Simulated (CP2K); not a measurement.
**Si under changes of volume**

One of the cells (20.165 Å³/atom); the others are scaled copies at fixed shape and fractional positions:

```xyz
2
Lattice="3.8493 0.0000 0.0000 1.9246 3.3336 0.0000 1.9246 1.1112 3.1429" Properties=species:S:1:pos:R:3 pbc="T T T"
Si    3.8493    2.2224    1.5715
Si    5.7739    3.3336    2.3572
```

```yaml
Program: CP2K 2026.2
Functional: PBEsol
Potentials_or_basis: POTENTIAL_UZH Si GTH-PBE-q4; TZVP-MOLOPT-PBE-GTH basis
Density_cutoff: 6123 eV
k_mesh: 8 × 8 × 8
Occupations: fermi-dirac, width 0.05 eV
Spin: no spin polarisation
```

| volume (Å³/atom) | energy over the lowest point (meV/atom) | pressure (GPa) | gap on the mesh (eV) |
| --- | --- | --- | --- |
| 18.955 | 27.38 | 7.0 | 0.47 |
| 19.358 | ? | ? | ? |
| 19.761 | 3.78 | 2.5 | 0.55 |
| 20.165 | 0.00 | 0.5 | 0.59 |
| 20.568 | 0.87 | -1.2 | 0.63 |
| 20.971 | 5.92 | -2.8 | 0.66 |
| 21.375 | 14.76 | -4.2 | 0.70 |

Task: What does the run at 19.358 Å³/atom give?

Result: Energy over the lowest point 12.72 meV/atom; pressure 4.6 GPa; gap on the mesh 0.51 eV.

Worked out: A Birch-Murnaghan fit of order 3 (a polynomial in V^(-2/3)) to the other rows has its minimum at 20.29 Å³/atom with B0 = V·E''(V) = 90 GPa and B' = 4.3. It gives 12.72 meV/atom at 19.358 Å³/atom, against the run's 12.72, and -dE/dV = 4.7 GPa, against 4.6. A straight line through the other rows of the gap, of slope 1.91 eV per unit of ln V, gives 0.51 eV, against the run's 0.51.

Energies are extrapolated to zero smearing.

Caveats: the potentials were made for another functional, which shifts forces and pressure; the basis of atomic orbitals isn't converged, which shifts pressures, moduli and gaps.

A mesh can miss the band edges.

Time and hardware: 7 timed runs behind this (PBEsol single point; inputs of 2 atoms) needed 16 to 23 s of wall time each (median 21 s), on 2 threads of Arm Neoverse V1. Launch command: `OMP_NUM_THREADS=2 cp2k.psmp -i si_eos.inp -o si_eos.out`. The hosts were shared with other jobs, which can slow a run.
